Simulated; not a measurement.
# WS₂: a line through a two-coordinate scan, part 2 of 2

How does the energy of WS₂ (P6_3/mmc, No. 194; 6 atoms in the cell) vary with shift of S3 along [0 0 1], at volume per atom at fixed shape = 15.78 Å³?

DFT LDA, scalar-relativistic, plane waves, PAW.

## (7) The run at (0.167 Å, 15.78 Å³)

The COD entry's cell or inner coordinates are ideal or old and differ from later refinements, so a difference from it is no clean test against experiment.

input.yaml reads:

```yaml
crystal:
  lattice:
    - [3.0409138215, 0.0, 0.0]
    - [-1.5204569108, 2.6335086202, 0.0]
    - [0.0, 0.0, 11.819027999]
  atoms:
    - { symbol: W, position: [0.3333333333, 0.6666666667, 0.25] }
    - { symbol: W, position: [0.6666666667, 0.3333333333, 0.75] }
    - { symbol: S, position: [0.3333333333, 0.6666666667, 0.635150273] }
    - { symbol: S, position: [0.6666666667, 0.3333333333, 0.135150273] }
    - { symbol: S, position: [0.3333333333, 0.6666666667, 0.864849727] }
    - { symbol: S, position: [0.6666666667, 0.3333333333, 0.364849727] }
basis:
  ecutwfc: 420
kpoints:
  mp_grid: { grid: [12, 12, 4] }
hamiltonian:
  xc: lda
  pseudopotentials: { kind: paw, paw: { folder: soft_1 } }
scf:
  occupations: { method: gaussian, width: 0.05 }
output:
  forces: true
  stress: true
  eigenvalues: true
```

Launch:

```sh
> dft run input.yaml --threads 2 --pin off --max-ram 4096MiB --backend cpu --events-out ev --progress --plain --runs-dir out
```

Output (excerpt; [...] marks lines left out):

```text
Warning: <dir> the record states the generating functional pbe (its physics header spells it `PBE`), which answers neither for hamiltonian.xc's functional nor for the lda family's — results may be inconsistent (PPs are generated against a specific XC)
[...]
Warning: RAYON_NUM_THREADS=2 ignored (pool sized by the plan → 2); use --threads N
[...]
Pseudopotentials: kind: paw
Pseudopotential: W, paw, valence charge 14, recommended cutoff 420 eV (normal), <dir>
Pseudopotential: S, paw, valence charge 6, recommended cutoff 420 eV (normal), <dir>
Functional definition: SPW92
[...]
Crystal: 6 atoms, lattice volume = 94.650 Å³
Basis set: ecut = 420 eV, 1839 PW (Γ)
Bands: 32, of which v1, the nominal top of the filled ones, is band 26 counted from 1 (25 counted from 0)
Symmetry: 24 space group operations
Space group: P63/mmc (ITA 194), of the structure as read, at distance tolerance 4.6e-5 Å
k-points: 57 of 576
[...]
SCF iter   1: F=—  HF=-23743.446693 eV  |F-HF|=—  |Δ(HF+E_count)|=         —  Δρ=5.20e-2  dr2=4.87e0  ethr=3.10e-3  ⟨swp⟩=9.3  Hψ=10483  notcnv=0
[...]
SCF iter   9: F=-23741.943300 eV  HF=-23741.943300 eV  |F-HF|=4.14e-9  |Δ(HF+E_count)|=   1.20e-8  Δρ=3.50e-6  dr2=1.51e-8  ethr=1.92e-10  ⟨swp⟩=14.3  Hψ=9610  notcnv=0
[...]
SCF converged after 9 iterations
Free energy (F): -23741.943300 eV
[...]
E sigma→0 (E₀):  -23741.942933 eV
Entropy (-TS):   -0.000734 eV (-0.122 meV/atom)
Fermi energy:    13.832521 eV
[...]
--- Forces (eV/Å), atoms counted from 1 ---
  atom   1  W      0.00000000     0.00000000     0.00000000
  atom   2  W     -0.00000000    -0.00000000    -0.00000000
  atom   3  S      0.00000000     0.00000000    -6.83554130
  atom   4  S     -0.00000000    -0.00000000    -6.83554130
  atom   5  S      0.00000000     0.00000000     6.83554130
  atom   6  S     -0.00000000    -0.00000000     6.83554130
[...]
--- Stress (GPa, compression-positive) ---
       40.012032       0.000000      -0.000000
        0.000000      40.012032      -0.000000
       -0.000000      -0.000000      62.153138
  P = ⅓ Tr σ = 47.3924 GPa (473.924 kbar)
--- Band table (eV; the first three rows and the last of 57) ---
[...]
```

Wall time 6.5 s (2 threads of Arm Neoverse V1, shared host); peak memory 0.41 GiB.

On the map this point reads 519 meV/atom.

## (8) Changing settings: n_extra_bands 8, lower_state_search standard

input.yaml, as its differences from that of step 7:

```diff
@@ -21,5 +21,7 @@
   occupations: { method: gaussian, width: 0.05 }
+  n_extra_bands: 8
+  lower_state_search: standard
 output:
   forces: true
+  eigenvalues: true
   stress: true
-  eigenvalues: true
```

Launch:

```sh
> dft run input.yaml --threads 2 --pin off --max-ram 4096MiB --backend cpu --events-out ev --progress --plain --runs-dir out
```

Output (excerpt; [...] marks lines left out):

```text
Warning: <dir> the record states the generating functional pbe (its physics header spells it `PBE`), which answers neither for hamiltonian.xc's functional nor for the lda family's — results may be inconsistent (PPs are generated against a specific XC)
[...]
Warning: RAYON_NUM_THREADS=2 ignored (pool sized by the plan → 2); use --threads N
scf.n_extra_bands = 8 over 26 filled bands (N_el = 52.0): the run solves 34 bands
[...]
Pseudopotentials: kind: paw
Pseudopotential: W, paw, valence charge 14, recommended cutoff 420 eV (normal), <dir>
Pseudopotential: S, paw, valence charge 6, recommended cutoff 420 eV (normal), <dir>
Functional definition: SPW92
[...]
Crystal: 6 atoms, lattice volume = 94.650 Å³
Basis set: ecut = 420 eV, 1839 PW (Γ)
Bands: 34, of which v1, the nominal top of the filled ones, is band 26 counted from 1 (25 counted from 0)
Symmetry: 24 space group operations
Space group: P63/mmc (ITA 194), of the structure as read, at distance tolerance 4.6e-5 Å
k-points: 57 of 576
[...]
SCF iter   1: F=—  HF=-23743.445585 eV  |F-HF|=—  |Δ(HF+E_count)|=         —  Δρ=5.19e-2  dr2=4.84e0  ethr=3.10e-3  ⟨swp⟩=8.8  Hψ=11225  notcnv=0
[...]
SCF iter   9: F=-23741.943300 eV  HF=-23741.943300 eV  |F-HF|=2.64e-9  |Δ(HF+E_count)|=   1.95e-8  Δρ=3.72e-6  dr2=1.80e-8  ethr=1.92e-10  ⟨swp⟩=14.9  Hψ=10562  notcnv=0
[...]
SCF converged after 9 iterations
Free energy (F): -23741.943300 eV
[...]
E sigma→0 (E₀):  -23741.942933 eV
Entropy (-TS):   -0.000734 eV (-0.122 meV/atom)
Fermi energy:    13.832506 eV
[...]
--- Forces (eV/Å), atoms counted from 1 ---
  atom   1  W      0.00000000     0.00000000     0.00000000
  atom   2  W     -0.00000000    -0.00000000    -0.00000000
  atom   3  S      0.00000000     0.00000000    -6.83552736
  atom   4  S     -0.00000000    -0.00000000    -6.83552736
  atom   5  S      0.00000000     0.00000000     6.83552736
  atom   6  S     -0.00000000    -0.00000000     6.83552736
[...]
--- Stress (GPa, compression-positive) ---
       40.011930       0.000000      -0.000000
        0.000000      40.011930      -0.000000
       -0.000000      -0.000000      62.153034
  P = ⅓ Tr σ = 47.3923 GPa (473.923 kbar)
--- Band table (eV; the first three rows and the last of 57) ---
[...]
```

Run time: 6.5 s. Hardware: 2 threads of Arm Neoverse V1, shared host; peak memory 0.42 GiB.

```
    run     ending  energy change  pressure (GPa)  gap (eV)  force (eV/Å)  cycles   time
 step 7  converged              0            47.4      0.00          6.84       9  6.5 s
variant  converged   0.0 meV/atom            47.4      0.00          6.84       9  6.5 s
```

The changed input (band count and search for lower states) leaves the energy the same to the digits printed.

## (9) Grid point (0.250 Å, 15.78 Å³)

input.yaml reads:

```yaml
crystal:
  lattice:
    - [3.0409138215, 0.0, 0.0]
    - [-1.5204569108, 2.6335086202, 0.0]
    - [0.0, 0.0, 11.819027999]
  atoms:
    - { symbol: W, position: [0.3333333333, 0.6666666667, 0.25] }
    - { symbol: W, position: [0.6666666667, 0.3333333333, 0.75] }
    - { symbol: S, position: [0.3333333333, 0.6666666667, 0.6420050976] }
    - { symbol: S, position: [0.6666666667, 0.3333333333, 0.1420050976] }
    - { symbol: S, position: [0.3333333333, 0.6666666667, 0.8579949024] }
    - { symbol: S, position: [0.6666666667, 0.3333333333, 0.3579949024] }
basis:
  ecutwfc: 420
kpoints:
  mp_grid: { grid: [12, 12, 4] }
hamiltonian:
  xc: lda
  pseudopotentials: { kind: paw, paw: { folder: soft_1 } }
scf:
  occupations: { method: gaussian, width: 0.05 }
output:
  forces: true
  stress: true
  eigenvalues: true
```

Launch:

```sh
> dft run input.yaml --threads 2 --pin off --max-ram 4096MiB --backend cpu --events-out ev --progress --plain --runs-dir out
```

Output (excerpt; [...] marks lines left out):

```text
[...]
SCF converged after 8 iterations
Free energy (F): -23739.240033 eV
[...]
E sigma→0 (E₀):  -23739.239259 eV
Entropy (-TS):   -0.001548 eV (-0.258 meV/atom)
Fermi energy:    13.908103 eV
[...]
--- Forces (eV/Å), atoms counted from 1 ---
  atom   1  W      0.00000000     0.00000000     0.00000000
  atom   2  W     -0.00000000    -0.00000000    -0.00000000
  atom   3  S      0.00000000     0.00000000    -9.96940956
  atom   4  S     -0.00000000    -0.00000000    -9.96940956
  atom   5  S      0.00000000     0.00000000     9.96940956
  atom   6  S     -0.00000000    -0.00000000     9.96940956
[...]
--- Stress (GPa, compression-positive) ---
       55.906783       0.000000      -0.000000
        0.000000      55.906783      -0.000000
       -0.000000      -0.000000      84.735236
  P = ⅓ Tr σ = 65.5163 GPa (655.163 kbar)
--- Band table (eV; the first three rows and the last of 57) ---
[...]
```

It took 7 s on 2 threads of Arm Neoverse V1, shared host; peak memory 0.41 GiB.

Energy on the map's scale: 969 meV/atom.

## (10) Results

The summary covers parts 1 to 2.

```
shift of S3 along [0 0 1], its symmetry partners moved as symmetry demands (measured in the relaxed cell) (Å)  step  energy (meV/atom)  slope (meV/atom per Å)  pressure (GPa)  band gap on the k-mesh (eV)  largest force on an atom (eV/Å)
                                                                                                       −0.250     3                227                   −2041              −9                         0.35                              3.1
                                                                                                       −0.167     4                 91                   −1197              −2                         0.51                              1.8
                                                                                                       −0.083     –                 34                    −153               7                         0.64                              0.2
                                                                                                        0.000     5                 72                    1111              18                         0.72                              1.7
                                                                                                        0.083     6                226                    2633              32                         0.58                              4.1
                                                                                                        0.167     7                519                    4432              47                         0.00                              6.8
                                                                                                        0.250     9                969                    6464              66                         0.00                             10.0
```

Energies count from the relaxed crystal. Rows without a step come from runs not printed here or follow by symmetry. Slopes come from the forces (and the stress, where the cell changes), not from differences of energies.

```
                                                                           run       outcome
step 8, run with n_extra_bands 8, lower_state_search standard (against step 7)  0.0 meV/atom
```

In words: Of the points computed the energy is lowest at −0.083 Å, 34 meV/atom from the zero. Energies and slopes round the minimum, fitted together, put the minimum at −0.0725 Å, with a curvature of about 14000 meV/atom per Å². The highest point computed, at 0.250 Å, lies 936 meV/atom above the lowest. The gap on the mesh reads zero on part of the line; semilocal functionals close small gaps early. This is one cut through a surface in two coordinates; the map's lowest point lies off it. A rigid map gives upper bounds: relaxing the other coordinates can only lower a point. The gap on the mesh closes on part of the grid. Spin-orbit coupling is left out, which matters for the bands of W.
